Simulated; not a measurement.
# GeCP (quartet): wave-function methods side by side, cc-pVDZ, part 2 of 2

Gaussian basis; cc-pVDZ, core rule «outside noble gas», up to 20 orbitals frozen.

**7. CCSDT(Q) on ROHF**

The input, in.yaml:

```yaml
crystal:
  periodic: [false, false, false]
  atoms:
    - {symbol: Ge, position_ang: [0.000000, 0.000000, 1.762900]}
    - {symbol: C, position_ang: [0.000000, 0.000000, -0.094700]}
    - {symbol: P, position_ang: [0.000000, 0.000000, -1.668200]}
basis:
  gaussian: {orbitals: cc-pVDZ}
magnetization: {spin_polarized: false, initial_magnetization: 3}
correlation: {method: ccsdt_q, electrons: outside_noble_gas}
```

Launch:

```
$ dft run in.yaml --threads 1 --pin off --events-out ev --progress --plain --max-ram 2393MiB
```

The log of the run (excerpt; [...] marks lines left out):

```text
Functional definition: HF
  name "HF"
  cite "Fock, Z. Phys. 61, 126 (1930) doi:10.1007/BF01340294"
  parent pbe
[...]
1114 factors; integrals over basis functions are off by at most 1.8e-7 eV
[...]
mean field -66771.10878057 eV, -2453.7929886027 hartree, gradient 3.2e-6 eV, S^2 3.750000; 10 other end points of the search recorded, 0 dependent functions left out
[...]
determinant -66771.10878057 eV, -2453.7929886027 hartree, with singles and doubles -66779.49620181 eV, -2454.1012206484 hartree
determinant -66770.87282173 eV, -2453.7843172756 hartree, with singles and doubles -66779.01254522 eV, -2454.0834465963 hartree
determinant -66769.58757273 eV, -2453.7370852457 hartree, with singles and doubles -66777.35641950 eV, -2454.0225850987 hartree
determinant -66768.65355948 eV, -2453.7027608920 hartree, with singles and doubles -66776.46358383 eV, -2453.9897739930 hartree
[...]
determinant -66767.68191813 eV, -2453.6670537312 hartree, with singles and doubles -66776.19731492 eV, -2453.9799887912 hartree
determinant -66771.10878057 eV, -2453.7929886027 hartree, with singles and doubles -66779.49974446 eV, -2454.1013508381 hartree
determinant -66770.87282173 eV, -2453.7843172756 hartree, with singles and doubles -66779.01282265 eV, -2454.0834567918 hartree
unrestricted determinant -66771.71405171 eV, -2453.8152319071 hartree, S^2 4.3388
20 core orbitals not correlated: weight in the atoms' cores, before any rotation towards them, 0.999 or more for the frozen orbitals, at most 0.001 for the correlated occupied ones
reference -66771.10878057 eV, -2453.7929886027 hartree; 8, 5 occupied and 31, 34 virtual orbitals, 1114 factors
second order -7.82478935 eV of doubles, -0.03811401 eV of singles
cycle   1  -7.77114649 eV  change    9.4e-2 eV  update   1.4e-1
[...]
cycle  23  -8.95617721 eV  change    7.6e-7 eV  update   1.0e-6
perturbative correction -0.06918230 eV, -0.0025424025 hartree
Total energy: -66780.13414008 eV, -2454.1246644471 hartree
```

Wall time 66 s (1 thread of Arm Neoverse V1, shared host); peak memory 0.6 GiB.

From the report: correlation -9.0254 eV; T1 0.058; largest double amplitude 0.10.

**8. CCSDT(Q) on UHF**

in.yaml, as its differences from that of step 7:

```diff
@@ -8,3 +8,3 @@
   gaussian: {orbitals: cc-pVDZ}
-magnetization: {spin_polarized: false, initial_magnetization: 3}
+magnetization: {spin_polarized: true, initial_magnetization: 3}
 correlation: {method: ccsdt_q, electrons: outside_noble_gas}
```

Launched as before.

The log of the run (excerpt; [...] marks lines left out):

```text
Functional definition: HF
  name "HF"
  cite "Fock, Z. Phys. 61, 126 (1930) doi:10.1007/BF01340294"
  parent pbe
[...]
1114 factors; integrals over basis functions are off by at most 1.8e-7 eV
[...]
mean field -66771.71405171 eV, -2453.8152319071 hartree, gradient 7.0e-6 eV, S^2 4.338807; 10 other end points of the search recorded, 0 dependent functions left out
determinant -66771.71405171 eV, -2453.8152319071 hartree, with singles and doubles -66779.53501808 eV, -2454.1026471198 hartree
determinant -66771.30423398 eV, -2453.8001713833 hartree, with singles and doubles -66779.03063422 eV, -2454.0841113548 hartree
determinant -66769.95825373 eV, -2453.7507075215 hartree, with singles and doubles -66777.34841708 eV, -2454.0222910151 hartree
determinant -66768.96155102 eV, -2453.7140793723 hartree, with singles and doubles -66776.47730017 eV, -2453.9902780592 hartree
determinant -66768.23520378 eV, -2453.6873866037 hartree, with singles and doubles -66776.28392109 eV, -2453.9831715090 hartree
determinant -66771.71405171 eV, -2453.8152319071 hartree, with singles and doubles -66779.54509897 eV, -2454.1030175857 hartree
determinant -66771.30423398 eV, -2453.8001713833 hartree, with singles and doubles -66779.03178298 eV, -2454.0841535710 hartree
20 core orbitals not correlated: weight in the atoms' cores, before any rotation towards them, 0.999 or more for the frozen orbitals, at most 0.000 for the correlated occupied ones
reference -66771.71405171 eV, -2453.8152319071 hartree; 8, 5 occupied and 31, 34 virtual orbitals, 1114 factors
second order -6.48727534 eV of doubles, -0.00000000 eV of singles
cycle   1  -6.91994811 eV  change   -4.3e-1 eV  update   1.4e-1
[...]
cycle  24  -8.37819657 eV  change   -2.7e-7 eV  update   8.4e-7
perturbative correction -0.06250210 eV, -0.0022969097 hartree
Total energy: -66780.15475039 eV, -2454.1254218620 hartree
```

It took 64 s on 1 thread of Arm Neoverse V1, shared host; peak memory 0.47 GiB.

From the report: ⟨S²⟩ of the determinant 4.339 (pure quartet: 3.75); correlation -8.4407 eV; T1 0.084; largest double amplitude 0.10. 

**9. CASSCF and MRCISD+Q, 11 electrons in 11 orbitals**

The input, in.yaml:

```yaml
crystal:
  periodic: [false, false, false]
  atoms:
    - {symbol: Ge, position_ang: [0.000000, 0.000000, 1.762900]}
    - {symbol: C, position_ang: [0.000000, 0.000000, -0.094700]}
    - {symbol: P, position_ang: [0.000000, 0.000000, -1.668200]}
basis:
  gaussian: {orbitals: cc-pVDZ}
magnetization: {spin_polarized: false, initial_magnetization: 3}
correlation: {method: fic_mrcisd_q, electrons: outside_noble_gas, active_space: {window: {electrons: 11, orbitals: 11}, shells: [{species: C, l: s, shell: 2}, {species: C, l: p, shell: 2}, {species: Ge, l: s, shell: 4}, {species: Ge, l: p, shell: 4}, {species: P, l: p, shell: 3}]}}
```

Launched as before.

The log of the run (excerpt; [...] marks lines left out):

```text
Functional definition: HF
  name "HF"
  cite "Fock, Z. Phys. 61, 126 (1930) doi:10.1007/BF01340294"
  parent pbe
[...]
1114 factors; integrals over basis functions are off by at most 1.8e-7 eV
[...]
mean field -66771.10878057 eV, -2453.7929886027 hartree, gradient 3.2e-6 eV, S^2 3.750000; 5 other end points of the search recorded, 0 dependent functions left out
reference -66771.10878057 eV, -2453.7929886027 hartree; 28, 25 occupied and 31, 34 virtual orbitals, 1114 factors
state -66774.83105346 eV, -2453.9297796085 hartree
contracted CI cycle   1: correlation 0.00000000 eV, 0.0000000000 hartree, residual 1.67e1 eV
contracted CI cycle   2: correlation -4.51739159 eV, -0.1660110788 hartree, residual 3.47e0 eV
contracted CI cycle   3: correlation -4.71267335 eV, -0.1731875511 hartree, residual 9.12e-1 eV
contracted CI cycle   4: correlation -4.72657186 eV, -0.1736983120 hartree, residual 3.06e-1 eV
contracted CI cycle   5: correlation -4.72810556 eV, -0.1737546743 hartree, residual 1.07e-1 eV
contracted CI cycle   6: correlation -4.72828101 eV, -0.1737611220 hartree, residual 3.32e-2 eV
contracted CI cycle   7: correlation -4.72829700 eV, -0.1737617096 hartree, residual 8.97e-3 eV
contracted CI cycle   8: correlation -4.72829817 eV, -0.1737617527 hartree, residual 2.31e-3 eV
contracted CI cycle   9: correlation -4.72829825 eV, -0.1737617556 hartree, residual 6.54e-4 eV
state -66774.83105346 eV, -2453.9297796085 hartree; corrected -66779.99682401 eV, -2454.1196181748 hartree
Total energy: -66779.99682401 eV, -2454.1196181748 hartree
Checks for a lower state left out: starts, orbital_swaps
```

Wall time 24 s (1 thread of Arm Neoverse V1, shared host); peak memory 0.96 GiB.

From the report: 27,492 determinants; active occupations 1.97, 1.97, 1.92, 1.92, 1.01, 1.00, 1.00, 0.09, 0.09, 0.03, 0.02.

**10. CASSCF and NEVPT2, 11 electrons in 11 orbitals**

The input, in.yaml:

```yaml
crystal:
  periodic: [false, false, false]
  atoms:
    - {symbol: Ge, position_ang: [0.000000, 0.000000, 1.762900]}
    - {symbol: C, position_ang: [0.000000, 0.000000, -0.094700]}
    - {symbol: P, position_ang: [0.000000, 0.000000, -1.668200]}
basis:
  gaussian: {orbitals: cc-pVDZ}
magnetization: {spin_polarized: false, initial_magnetization: 3}
correlation: {method: sc_nevpt2, electrons: outside_noble_gas, active_space: {window: {electrons: 11, orbitals: 11}, shells: [{species: C, l: s, shell: 2}, {species: C, l: p, shell: 2}, {species: Ge, l: s, shell: 4}, {species: Ge, l: p, shell: 4}, {species: P, l: p, shell: 3}]}}
```

Same command.

The log of the run (excerpt; [...] marks lines left out):

```text
Functional definition: HF
  name "HF"
  cite "Fock, Z. Phys. 61, 126 (1930) doi:10.1007/BF01340294"
  parent pbe
[...]
1114 factors; integrals over basis functions are off by at most 1.8e-7 eV
[...]
mean field -66771.10878057 eV, -2453.7929886027 hartree, gradient 3.2e-6 eV, S^2 3.750000; 5 other end points of the search recorded, 0 dependent functions left out
reference -66771.10878057 eV, -2453.7929886027 hartree; 28, 25 occupied and 31, 34 virtual orbitals, 1114 factors
state -66774.83105346 eV, -2453.9297796085 hartree
state -66774.83105346 eV, -2453.9297796085 hartree; corrected -66778.83077466 eV, -2454.0767666513 hartree
Total energy: -66778.83077466 eV, -2454.0767666513 hartree
Checks for a lower state left out: starts, orbital_swaps
```

Wall time 17 s (1 thread of Arm Neoverse V1, shared host).

From the report: 27,492 determinants; active occupations 1.97, 1.97, 1.92, 1.92, 1.01, 1.00, 1.00, 0.09, 0.09, 0.03, 0.02.

**11. Natural occupations**

Natural occupations of the CASSCF valence state about the gap (report; correlated orbitals 1 to 10): 1.973, 1.967, 1.917, 1.917, 1.007, 1.000, 1.000, 0.086, 0.086, 0.028. The count of effectively unpaired electrons, Σ n²(2 − n)², is 3.12; a single determinant of this spin has 3.

**12. All levels against the top one**

No level here is safe as a reference; RCCSDT(Q) serves as a yardstick only. Rows without a time are mean-field rows or come out of runs for another level: lower rungs of the coupled-cluster runs, CASSCF and MRCISD of the multireference runs, or the Hartree-Fock search.

Differences are taken before rounding.

```csv
method,energy from the lowest ROHF (kcal/mol),from RCCSDT(Q) (kcal/mol),time
ROHF,0.00,+208.13,
UHF,-13.96,+194.17,
RMP2,-181.32,+26.81,
UMP2,-163.56,+44.57,
CISD,-171.52,+36.61,24 s
RCCSD,-193.50,+14.63,
UCCSD,-194.55,+13.59,
RCCSD(T),-205.54,+2.59,18 s
UCCSD(T),-205.15,+2.98,18 s
BCCD(T),-205.83,+2.30,19 s
RCCSDT,-206.54,+1.60,
UCCSDT,-207.17,+0.97,
RCCSDT(Q),-208.13,0,66 s
UCCSDT(Q),-208.61,-0.48,64 s
CASSCF valence,-85.84,+122.29,
NEVPT2 valence,-178.08,+30.06,17 s
MRCISD valence,-194.88,+13.25,
MRCISD+Q valence,-204.97,+3.17,24 s
```

Among the levels timed on like hardware and quicker than the yardstick, those that no quicker one beats, quickest first: NEVPT2 valence (17 s, +30.06 kcal/mol); RCCSD(T) (18 s, +2.59 kcal/mol); BCCD(T) (19 s, +2.30 kcal/mol); UCCSDT(Q) (64 s, -0.48 kcal/mol).

**13. Outcome**

The summary covers parts 1 to 2.

| quantity | value |
| --- | --- |
| RCCSDT(Q) from the ROHF energy | -9.0255 eV |
| RMP2 from RCCSDT(Q) | +26.81 kcal/mol |
| UMP2 from RCCSDT(Q) | +44.57 kcal/mol |
| RCCSD from RCCSDT(Q) | +14.63 kcal/mol |
| RCCSD(T) from RCCSDT(Q) | +2.59 kcal/mol |
| UCCSD(T) from RCCSDT(Q) | +2.98 kcal/mol |
| UCCSDT(Q) from RCCSDT(Q) | -0.48 kcal/mol |
| NEVPT2 valence from RCCSDT(Q) | +30.06 kcal/mol |
| MRCISD+Q valence from RCCSDT(Q) | +3.17 kcal/mol |
| T1 diagnostic | 0.048 |
| effectively unpaired electrons | 3.12 |

In words: RCCSD(T) misses by +2.59 kcal/mol, 1.2 % of the correlation energy. The occupations are near whole numbers, but T1 = 0.048 shows that the orbitals relax strongly. Warnings: spin contamination; large T1 diagnostic.

With open shells the CI space here admits some higher excitations, so it is larger than plain CISD.
